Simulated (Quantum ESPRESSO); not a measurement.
A calculation with Quantum ESPRESSO 7.5 of RuRh (native input, structure typed inline):

Contents of pw.in:

```
&CONTROL
  calculation = 'scf'
  prefix = 'pwscf'
  outdir = './tmp'
  pseudo_dir = './pseudo'
  tprnfor = .true.
  tstress = .true.
  disk_io = 'low'
/
&SYSTEM
  ibrav = 0
  celldm(1) = 8
  nat = 2
  ntyp = 2
  ecutwfc = 45
  ecutrho = 360
  nbnd = 23
  occupations = 'smearing'
  smearing = 'fd'
  degauss = 0.00367493
/
&ELECTRONS
  conv_thr = 4d-10
  electron_maxstep = 120
  mixing_beta = 0.5
/
ATOMIC_SPECIES
Rh   102.9055 rh_pbesol_v1.4.uspp.F.UPF
Ru   101.0700 ru_pbesol_v1.2.uspp.F.UPF
CELL_PARAMETERS alat
  0.6400065434783   0.0000000000000   0.0000000000000
 -0.3200032717509   0.5542619252481   0.0000000000000
  0.0000000000000   0.0000000000000   1.0153423114785
ATOMIC_POSITIONS crystal
Rh     0.6666666667    0.3333333333    0.0000000000
Ru     0.0000000000    0.0000000000    0.5000000000
K_POINTS automatic
11 11 6 0 0 0
```

pp_density.in

```
&INPUTPP
  prefix = 'pwscf'
  outdir = './tmp'
  filplot = 'density.dat'
  plot_num = 0
/
&PLOT
  nfile = 1
  filepp(1) = 'density.dat'
  iflag = 3
  output_format = 6
  fileout = 'density.cube'
/
```

Contents of pp_potential.in:

```
&INPUTPP
  prefix = 'pwscf'
  outdir = './tmp'
  filplot = 'potential.dat'
  plot_num = 11
/
&PLOT
  nfile = 1
  filepp(1) = 'potential.dat'
  iflag = 3
  output_format = 6
  fileout = 'potential.cube'
/
```

Potentials or basis: GBRV 1.5 PBEsol.

The run is started by

```sh
$ OMP_NUM_THREADS=1 mpirun -n 2 pw.x -nk 2 -in pw.in > pw.out
$ OMP_NUM_THREADS=1 mpirun -n 1 pp.x -in pp_density.in > pp_density.out
$ OMP_NUM_THREADS=1 mpirun -n 1 pp.x -in pp_potential.in > pp_potential.out
```

The cell comes from a database or a generator and needn't be the stable form of this composition.

Task: Write the same calculation in another form: ASE script, structure from a POSCAR.

Result: As run:

run.py

```python
import numpy as np
from ase.calculators.espresso import Espresso, EspressoProfile
from ase.io import read

atoms = read('POSCAR')

input_data = {
    'control': {'calculation': 'scf', 'prefix': 'pwscf', 'outdir': './tmp', 'tprnfor': True, 'tstress': True, 'disk_io': 'nowf'},
    'system': {'ecutwfc': 45.0, 'ecutrho': 360.0, 'nbnd': 23, 'occupations': 'smearing', 'smearing': 'fd', 'degauss': 0.00367493},
    'electrons': {'conv_thr': 4e-10, 'electron_maxstep': 120, 'mixing_beta': 0.5},
}
pseudopotentials = {'Rh': 'rh_pbesol_v1.4.uspp.F.UPF', 'Ru': 'ru_pbesol_v1.2.uspp.F.UPF'}
profile = EspressoProfile(command='mpirun -n 2 pw.x -nk 2', pseudo_dir='pseudo')
dft = Espresso(profile=profile, input_data=input_data, pseudopotentials=pseudopotentials, kpts=(11, 11, 6), koffset=(0, 0, 0))
atoms.calc = dft

print(f'energy {atoms.get_potential_energy():.8f} eV')
print('forces (eV/A)')
print(np.round(atoms.get_forces(), 6))
print('stress (eV/A^3, Voigt)')
print(np.round(atoms.get_stress(), 8))
print(f'Fermi level {dft.get_fermi_level():.4f} eV')
```

File POSCAR:

```
RuRh
1.0
    2.7094150211      0.0000000000      0.0000000000
   -1.3547075106      2.3464222377      0.0000000000
    0.0000000000      0.0000000000      4.2983681000
Rh Ru
1 1
Direct
    0.6666666667      0.3333333333      0.0000000000
    0.0000000000      0.0000000000      0.5000000000
```

Potentials or basis: GBRV 1.5 PBEsol.

Launch:

```bash
$ OMP_NUM_THREADS=1 python run.py
```

Both were run:

|  | native input, structure typed inline | ASE script, structure from a POSCAR |
| --- | --- | --- |
| Pressure | -5.8 GPa | -5.8 GPa |
| Band gap on the k mesh | none (metal or under the smearing width) | none (metal or under the smearing width) |

Keys that steer only the numerical path or the files written may differ.

Run times: of two timed runs behind this (PBEsol single point; inputs of 2 atoms), the shorter needed 18 s of wall time and the longer 20 s, on 2 MPI ranks of Arm Neoverse V1. The hosts were shared with other jobs, which can slow a run.
